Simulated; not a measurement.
# AlP(102) (P6_3mc bulk, slab 11 Å thick): what a tunnelling microscope would see

The task: relax AlP(102) (P6_3mc bulk, slab 11 Å thick) and compute the vacuum tail of its states by energy, as an STM tip samples it.

Computed with an electronic-structure code (DFT PBE, scalar-relativistic, plane waves, PAW, unless a step's input says otherwise).

### Step 1. The starting structure

It takes space group Pm (No. 6, monoclinic). Conventional cell: a = 9.219 Å, b = 3.863 Å, c = 28.931 Å, α = 90.00°, β = 90.00°, γ = 90.00°. Al (site symmetry m) has 2 P at 2.37 to 2.38 Å as nearest neighbours. P (site symmetry m) is surrounded by 3 Al at 2.37 Å. Al (site symmetry m) is surrounded by 3 P at 2.37 to 2.38 Å. P (site symmetry m) is surrounded by 4 Al at 2.37 to 2.38 Å. Al (site symmetry m) is surrounded by 4 P at 2.37 to 2.38 Å. Only part of the 20 independent sites is listed.

Coordinates:

```cif
data_structure
_symmetry_space_group_name_H-M 'P 1'
_symmetry_Int_Tables_number 1
_cell_length_a 3.8635
_cell_length_b 9.2192
_cell_length_c 28.9313
_cell_angle_alpha 90.000
_cell_angle_beta 90.000
_cell_angle_gamma 90.000
_cell_volume 1030.48
loop_
_atom_site_label
_atom_site_type_symbol
_atom_site_fract_x
_atom_site_fract_y
_atom_site_fract_z
_atom_site_occupancy
Al1 Al 0.50000 0.67559 0.31108 1
P1 P 0.50000 0.91041 0.34420 1
Al2 Al 0.00000 0.35121 0.36411 1
P2 P 0.50000 0.49822 0.37072 1
Al3 Al 0.00000 0.93902 0.39063 1
P3 P 0.00000 0.17384 0.42375 1
Al4 Al 0.50000 0.61464 0.44366 1
P4 P 0.00000 0.76165 0.45027 1
Al5 Al 0.50000 0.20245 0.47018 1
P5 P 0.50000 0.43727 0.50330 1
Al6 Al 0.00000 0.87806 0.52321 1
P6 P 0.50000 0.02508 0.52982 1
Al7 Al 0.00000 0.46587 0.54973 1
P7 P 0.00000 0.70070 0.58285 1
Al8 Al 0.50000 0.14149 0.60276 1
P8 P 0.00000 0.28851 0.60937 1
Al9 Al 0.50000 0.72930 0.62928 1
P9 P 0.50000 0.96413 0.66240 1
Al10 Al 0.00000 0.40492 0.68231 1
P10 P 0.50000 0.55194 0.68892 1
```

Slab cut from the bulk at the bulk's listed lattice constants, lower half held.

### Step 2. Relaxing the atoms

Contents of input.yaml:

```yaml
crystal:
  lattice:
    - [3.86348279, 0.0, 0.0]
    - [0.0, 9.21918646, 0.0]
    - [0.0, 0.0, 28.9313419808]
  atoms:
    - { symbol: Al, position: [0.50000001, 0.67558687, 0.3110813182] }
    - { symbol: P, position: [0.5, 0.91041435, 0.3442049085] }
    - { symbol: Al, position: [0.0, 0.35120638, 0.3641141987] }
    - { symbol: P, position: [0.50000001, 0.49822411, 0.3707213588] }
    - { symbol: Al, position: [1.0e-08, 0.93901613, 0.3906306489] }
    - { symbol: P, position: [0.0, 0.17384362, 0.4237542493] }
    - { symbol: Al, position: [0.5, 0.61463564, 0.4436635295] }
    - { symbol: P, position: [1.0e-08, 0.76165338, 0.4502706895] }
    - { symbol: Al, position: [0.50000001, 0.2024454, 0.4701799797] }
    - { symbol: P, position: [0.5, 0.43727289, 0.50330358] }
    - { symbol: Al, position: [0.0, 0.87806491, 0.5232128702] }
    - { symbol: P, position: [0.50000001, 0.02508265, 0.5298200203] }
    - { symbol: Al, position: [1.0e-08, 0.46587467, 0.5497293105] }
    - { symbol: P, position: [0.0, 0.70070216, 0.5828529108] }
    - { symbol: Al, position: [0.5, 0.14149418, 0.602762201] }
    - { symbol: P, position: [1.0e-08, 0.28851191, 0.6093693511] }
    - { symbol: Al, position: [0.50000001, 0.72930394, 0.6292786412] }
    - { symbol: P, position: [0.5, 0.96413143, 0.6624022416] }
    - { symbol: Al, position: [0.0, 0.40492345, 0.6823115318] }
    - { symbol: P, position: [0.50000001, 0.55194118, 0.6889186818] }
basis:
  ecutwfc: 420.0
  fft_grid_basis: typed
kpoints:
  mp_grid: { grid: [7, 3, 1] }
hamiltonian:
  xc: pbe
  pseudopotentials: { kind: paw }
scf:
  occupations: { method: gaussian, width: 0.05 }
output:
  forces: true
  eigenvalues: true
efield:
  axis: 3
  dipole_correction: true
  ramp_width: 0.04
relax:
  adjacent_minimum: "off"
  f_tol: 0.04
  max_steps: 40
  constraints: [{ sites: [0, 1, 2, 3, 4, 5, 6, 7, 8] }]
```

Launch:

```console
$ dft run input.yaml --threads 2 --pin off --max-ram 4423MiB --backend cpu --events-out ev --progress --plain --runs-dir out
```

Standard output:

```text
Warning: RAYON_NUM_THREADS=2 ignored (pool sized by the plan → 2); use --threads N
Engine: dft, x86_64-unknown-linux-gnu
Pseudopotentials: kind: paw
Pseudopotential: Al, paw, valence charge 3, recommended cutoff 420 eV (normal), Al.paw
Pseudopotential: P, paw, valence charge 5, recommended cutoff 420 eV (normal), P.paw
Functional definition: PBE
  parameter kappa = 0.804
  parameter beta = 0.06672455060314922
  exchange = pbe_x(kappa = kappa, mu = beta*pi^2/3)
  correlation = pbe_c(beta = beta)
Crystal: 20 atoms, lattice volume = 1030.481 Å³
Basis set: ecut = 420 eV, 20199 PW (Γ), exchange–correlation on 54×128×400 points (8 copies of the dense FFT grid, shifted against one another)
Bands: 60, of which v1, the nominal top of the filled ones, is band 40 counted from 1 (39 counted from 0)
Symmetry: 2 space group operations
Space group: Pm (ITA 6), of the structure as read, at distance tolerance 1.0e-4 Å
k-points: 8 of 21 (time reversal used)
Non-local potential: Al, projectors of the file, l = 0: 2, l = 1: 2, l = 2: 1
Non-local potential: P, projectors of the file, l = 0: 2, l = 1: 2, l = 2: 2
PAW form: soft (Blöchl's): semilocal exchange-correlation on the pseudo side does not see the compensation charge
PAW one-centre angular grid: Al, 110 points (default); XC on 64 Gauss nodes
PAW one-centre angular grid: P, 110 points (default); XC on 64 Gauss nodes
Initial density: superposition of atomic densities (neutral atoms: chi_scale 0, normalization atom), corrected by the library's trained network
Initial wavefunctions: pseudopotential atomic-orbital guess
Functional: x = pbe(κ = 0.804, μ = 0.2195149727645171), c = pbe(β = 0.06672455060314922)
SCF iter   1: F=—  HF=-12936.026221 eV  |F-HF|=—  |Δ(HF+E_count)|=         —  Δρ=3.16e-3  dr2=3.10e0  ethr=1.77e-3  p=-0.113 e·Å  D=-1.99e-2 V/Å  ΔV_dip=0.58 eV  dr2_dipole=1.72e0  V_vac-E_F(+/−)=5.25/4.67 eV  ⟨swp⟩=9.4  Hψ=2943  notcnv=0  defer=71
efield: sawtooth ramp at fractional position 0.9800 (placed from the atoms, in the widest stretch of the axis that holds none; the zero of the levels goes with the place), width 0.0400; the density the first Hamiltonian is built on has a dipole p = -0.113 e·Å; the dipole correction subtracts the counter field D = -1.99e-2 V/Å, which shifts the + side's vacuum level by +0.58 eV against the − side's; the planar-averaged density in the ramp window peaks in size at 2.3e-6 e/Å³
preconditioner: auto → LDOS  [insulator: Δε(μ)=0.074 eV  Ē_g=7.738 eV  σ=0.050 eV  W_gap=0.70  n_scr=94 (ndim 8)  ℏωp=10.3 eV  f_vac=0.517  D(μ)=6.41/eV (n_scr^D=22)  ε∞_Penn≈2.8  β→1.0]
SCF iter   2: F=—  HF=-12936.563563 eV  |F-HF|=—  |Δ(HF+E_count)|=   5.37e-1  Δρ=1.19e-2  dr2=4.62e1  ethr=1.77e-3  p=-0.268 e·Å  D=-4.70e-2 V/Å  ΔV_dip=1.36 eV  dr2_dipole=2.63e1  V_vac-E_F(+/−)=5.63/4.27 eV  ⟨swp⟩=3.0  Hψ=610  notcnv=0  defer=107  recentre
SCF iter   3: F=—  HF=-12935.967469 eV  |F-HF|=—  |Δ(HF+E_count)|=   5.96e-1  Δρ=1.79e-3  dr2=7.67e-1  ethr=1.77e-3  p=-0.134 e·Å  D=-2.35e-2 V/Å  ΔV_dip=0.68 eV  dr2_dipole=3.76e-1  V_vac-E_F(+/−)=5.33/4.65 eV  ⟨swp⟩=1.9  Hψ=514  notcnv=0  defer=103
SCF iter   4: F=—  HF=-12935.943626 eV  |F-HF|=—  |Δ(HF+E_count)|=   2.38e-2  Δρ=1.13e-3  dr2=6.97e-2  ethr=9.58e-4  p=-0.151 e·Å  D=-2.65e-2 V/Å  ΔV_dip=0.77 eV  dr2_dipole=2.44e-4  V_vac-E_F(+/−)=5.39/4.63 eV  ⟨swp⟩=1.4  Hψ=513  notcnv=0  defer=87
SCF iter   5: F=—  HF=-12935.935211 eV  |F-HF|=—  |Δ(HF+E_count)|=   8.41e-3  Δρ=7.14e-4  dr2=2.54e-2  ethr=8.71e-5  p=-0.148 e·Å  D=-2.60e-2 V/Å  ΔV_dip=0.75 eV  dr2_dipole=1.32e-3  V_vac-E_F(+/−)=5.40/4.65 eV  ⟨swp⟩=3.1  Hψ=643  notcnv=0  defer=109
SCF iter   6: F=—  HF=-12935.932746 eV  |F-HF|=—  |Δ(HF+E_count)|=   2.47e-3  Δρ=5.40e-4  dr2=1.16e-2  ethr=3.18e-5  p=-0.148 e·Å  D=-2.59e-2 V/Å  ΔV_dip=0.75 eV  dr2_dipole=1.67e-3  V_vac-E_F(+/−)=5.41/4.66 eV  ⟨swp⟩=2.2  Hψ=662  notcnv=0  defer=109
SCF iter   7: F=—  HF=-12935.931759 eV  |F-HF|=—  |Δ(HF+E_count)|=   9.87e-4  Δρ=2.30e-4  dr2=2.90e-3  ethr=1.45e-5  p=-0.148 e·Å  D=-2.60e-2 V/Å  ΔV_dip=0.75 eV  dr2_dipole=1.00e-4  V_vac-E_F(+/−)=5.41/4.66 eV  ⟨swp⟩=2.1  Hψ=602  notcnv=0  defer=109
SCF iter   8: F=—  HF=-12935.931531 eV  |F-HF|=—  |Δ(HF+E_count)|=   2.28e-4  Δρ=1.48e-4  dr2=1.44e-3  ethr=3.62e-6  p=-0.147 e·Å  D=-2.58e-2 V/Å  ΔV_dip=0.75 eV  dr2_dipole=1.19e-5  V_vac-E_F(+/−)=5.41/4.66 eV  ⟨swp⟩=2.2  Hψ=611  notcnv=0  defer=109
SCF iter   9: F=—  HF=-12935.931327 eV  |F-HF|=—  |Δ(HF+E_count)|=   2.04e-4  Δρ=6.64e-5  dr2=2.60e-4  ethr=1.80e-6  p=-0.146 e·Å  D=-2.56e-2 V/Å  ΔV_dip=0.74 eV  dr2_dipole=4.25e-8  V_vac-E_F(+/−)=5.41/4.67 eV  ⟨swp⟩=2.4  Hψ=563  notcnv=0  defer=109
SCF iter  10: F=-12935.931292 eV  HF=-12935.931298 eV  |F-HF|=6.44e-6  |Δ(HF+E_count)|=   2.92e-5  Δρ=2.32e-5  dr2=1.66e-5  ethr=5.00e-8  p=-0.145 e·Å  D=-2.55e-2 V/Å  ΔV_dip=0.74 eV  dr2_dipole=8.91e-9  V_vac-E_F(+/−)=5.41/4.67 eV  ⟨swp⟩=23.5  Hψ=4227  notcnv=0
SCF 1 converged in 10 iterations: F = -12935.931292 eV  dr2 = 1.66e-5
relax step   1: F+E_penalty+E_count = -12935.93129168 eV  Δ(F+E_penalty+E_count) = +0.000e0 eV  max|allowed force component| = 1.612e0 eV/Å  Δτ_max = 0.0000 Å  (10 SCF iters, dr2 threshold 4.00e-5 eV, accepted)
[... 15 lines left out ...]
relax step   2: F+E_penalty+E_count = -12936.37751210 eV  Δ(F+E_penalty+E_count) = -4.462e-1 eV  max|allowed force component| = 8.395e-1 eV/Å  Δτ_max = 0.1948 Å  (8 SCF iters, dr2 threshold 1.00e-4 eV, accepted)
[... 13 lines left out ...]
relax step   3: F+E_penalty+E_count = -12936.60567759 eV  Δ(F+E_penalty+E_count) = -2.282e-1 eV  max|allowed force component| = 3.990e-1 eV/Å  Δτ_max = 0.1949 Å  (8 SCF iters, dr2 threshold 4.40e-5 eV, accepted)
[... 10 lines left out ...]
relax step   4: F+E_penalty+E_count = -12936.69147145 eV  Δ(F+E_penalty+E_count) = -8.579e-2 eV  max|allowed force component| = 1.457e-1 eV/Å  Δτ_max = 0.1940 Å  (7 SCF iters, dr2 threshold 3.60e-5 eV, accepted)
[... 10 lines left out ...]
relax step   5: F+E_penalty+E_count = -12936.69971351 eV  Δ(F+E_penalty+E_count) = -8.242e-3 eV  max|allowed force component| = 3.566e-2 eV/Å  Δτ_max = 0.0819 Å  (7 SCF iters, dr2 threshold 2.83e-6 eV, accepted)
[... 8 lines left out ...]
relax step   6: F+E_penalty+E_count = -12936.69971414 eV  Δ(F+E_penalty+E_count) = -6.236e-7 eV  max|allowed force component| = 3.554e-2 eV/Å  Δτ_max = 0.0000 Å  (4 SCF iters, accepted)
SCF converged after 4 iterations
Free energy (F): -12936.699714 eV
Harris-Foulkes:  -12936.699714 eV  (|F-HF|=5.07e-8)
Internal energy: -12936.688414 eV  (E = F + TS)
E sigma→0 (E₀):  -12936.694064 eV
Entropy (-TS):   -0.011300 eV (-0.565 meV/atom)
Fermi energy:    -1.096543 eV
Dipole field:    D = -0.053499 V/Å  (p = -0.304668 e·Å, saw-weighted, corrected)
Work function:   Φ+ = 6.1996 eV   Φ− = 4.6518 eV
Levels:          The Fermi level and band energies are counted from a zero that moves with the ramp; work functions are not
--- Per-component energies (eV) ---
  E_band       = -449.724851
  E_kinetic    = 918.596239
  E_local      = -28727.391370  (includes V_loc(G=0)·N_el)
  E_nonlocal   = 445.748321
  E_hartree    = 13955.005536
  E_xc         = -1003.874826
  E_vxc        = -885.153019  (∫ρ·V_xc dr)
  E_paw        = -10367.909813  (= ΣΔE_a)
  E_vpaw       = -112.760510  (= ΣTr[D̂ρ^β])
  E_aug_tail   = 0.000011  (compensation charges beyond the density's cutoff)
  E_efield     = 0.008150  (sawtooth field / dipole correction)
  E_vefield    = 1.244088  (∫n·V_field dr)
  E_ewald      = 11843.129339
  E_smearing   = -0.011300  (= −TS)
  E_closure    = -0.000000  (closes the sum)
  Σ components = -12936.699714   (vs F -12936.699714, Δ=0.00e0)
--- Forces (eV/Å), atoms counted from 1 ---
  atom   1  Al     0.00000000     0.91046846     0.12630575
  atom   2  P     -0.00000000     0.19280854    -0.30655894
  atom   3  Al     0.00000000    -0.10695858     1.26386646
  atom   4  P     -0.00000000    -0.71334941    -1.02350321
  atom   5  Al    -0.00000000    -0.63758877    -0.57740649
  atom   6  P     -0.00000000     0.15352369    -0.59678338
  atom   7  Al     0.00000000     0.41125016     0.75299664
  atom   8  P     -0.00000000    -0.23844033     0.06438040
  atom   9  Al     0.00000000     0.00740413     0.31186286
  atom  10  P      0.00000000     0.01610035    -0.00024386
  atom  11  Al     0.00000000     0.00408903     0.00222940
  atom  12  P     -0.00000000     0.00383492    -0.01193558
  atom  13  Al     0.00000000    -0.00685543    -0.00247237
  atom  14  P      0.00000000    -0.00003757    -0.00084984
  atom  15  Al     0.00000000     0.00431828    -0.00123386
  atom  16  P     -0.00000000    -0.01427549    -0.00423781
  atom  17  Al     0.00000000     0.02478626     0.00368068
  atom  18  P     -0.00000000    -0.02062143     0.00632058
  atom  19  Al     0.00000000     0.03553900    -0.00154632
  atom  20  P     -0.00000000    -0.02598881    -0.00484965
  max |Σ_I F_I| component: 2.14e-5 eV/Å
--- Band table (eV; the first three rows and the last of 8) ---
  k-point 0: bands = ["-13.0334", "-12.3866", "-11.9739", "-11.7058", "-11.4941", "-11.2309", "-11.1324", "-10.6491", "-10.3281", "-9.9684", "-6.9471", "-6.7250", "-6.2097", "-5.9431", "-5.7786", "-5.5302", "-5.0909", "-4.7567", "-4.5703", "-3.8604", "-3.7460", "-3.5349", "-3.3914", "-3.1699", "-3.1104", "-2.9579", "-2.7119", "-2.5239", "-2.5146", "-2.2992", "-2.2918", "-2.0685", "-1.9251", "-1.9147", "-1.7225", "-1.6382", "-1.5026", "-1.3682", "-1.3039", "-1.2581", "-0.5824", "0.1528", "0.5010", "1.2069", "1.3818", "1.4132", "1.4745", "1.8032", "1.9667", "2.1789", "2.4145", "2.5670", "2.7131", "2.7472", "2.7710", "3.0625", "3.1475", "3.2115", "3.3107", "3.3911"]
[... 3 lines left out ...]
--- Relaxed structure (6 steps of the walk, 6 accepted, 0 SCFs on fresh bases) ---
  F+E_penalty+E_count = -12936.69971414 eV   max|allowed force component| = 3.554e-2 eV/Å
  atoms:
    - { symbol: Al, position: [0.5, 0.6755868700000001, 0.31108131820000007] }
    - { symbol: P, position: [0.5, 0.9104143500000001, 0.3442049085000001] }
    - { symbol: Al, position: [0.0, 0.35120638000000004, 0.36411419870000006] }
    - { symbol: P, position: [0.5, 0.49822411000000005, 0.37072135880000007] }
    - { symbol: Al, position: [0.0, 0.9390161300000001, 0.3906306489000001] }
    - { symbol: P, position: [0.0, 0.17384362000000003, 0.42375424930000005] }
    - { symbol: Al, position: [0.5, 0.6146356400000001, 0.44366352950000004] }
    - { symbol: P, position: [0.0, 0.7616533800000002, 0.4502706895000001] }
    - { symbol: Al, position: [0.5, 0.20244540000000003, 0.47017997970000003] }
    - { symbol: P, position: [0.5, 0.4373447105761844, 0.5028916529818334] }
    - { symbol: Al, position: [2.3465279980885873e-19, 0.8718754871854141, 0.5254674204110849] }
    - { symbol: P, position: [0.5, 0.022083811382739436, 0.5290379009789705] }
    - { symbol: Al, position: [2.3699864325844215e-19, 0.46435655851079544, 0.5504981343742279] }
    - { symbol: P, position: [2.2246555556308477e-18, 0.6982587711793208, 0.586307372064935] }
    - { symbol: Al, position: [0.5, 0.1294676984166654, 0.605175430951769] }
    - { symbol: P, position: [-2.6508828394564717e-18, 0.28120124624425125, 0.608510416801696] }
    - { symbol: Al, position: [0.5, 0.7335159710935979, 0.6359357003324174] }
    - { symbol: P, position: [0.5, 0.9695860130911094, 0.6677997282701311] }
    - { symbol: Al, position: [1.5350874528510507e-18, 0.45867323211815947, 0.6670301974255538] }
    - { symbol: P, position: [0.5, 0.5593878455554945, 0.6968846039075264] }
```

Run time: 1.9 min. Hardware: 2 threads of AMD EPYC 9R14 (Zen 4), shared host; peak memory 1.4 GiB.

The steps of the relaxation:

| step | energy from step 1 (eV/cell) | largest force component (eV/Å) |
| --- | --- | --- |
| 1 | 0.0000 | 1.6118 |
| 2 | -0.4462 | 0.8395 |
| 3 | -0.6744 | 0.3990 |
| 4 | -0.7602 | 0.1457 |
| 5 | -0.7684 | 0.0357 |
| 6 | -0.7684 | 0.0355 |

Step 1 is the start.

The cell repeats along c, and a dipole correction in the vacuum removes the field between the copies.

Atoms 1, 2, 3, 4, 5, 6, 7, 8, 9, counted from 1, stay fixed.

From the log: work function 6.20 eV (top face), 4.65 eV (bottom face); dipole along +c -0.305 e·Å per cell.

(Continued in part 2 of 2.)
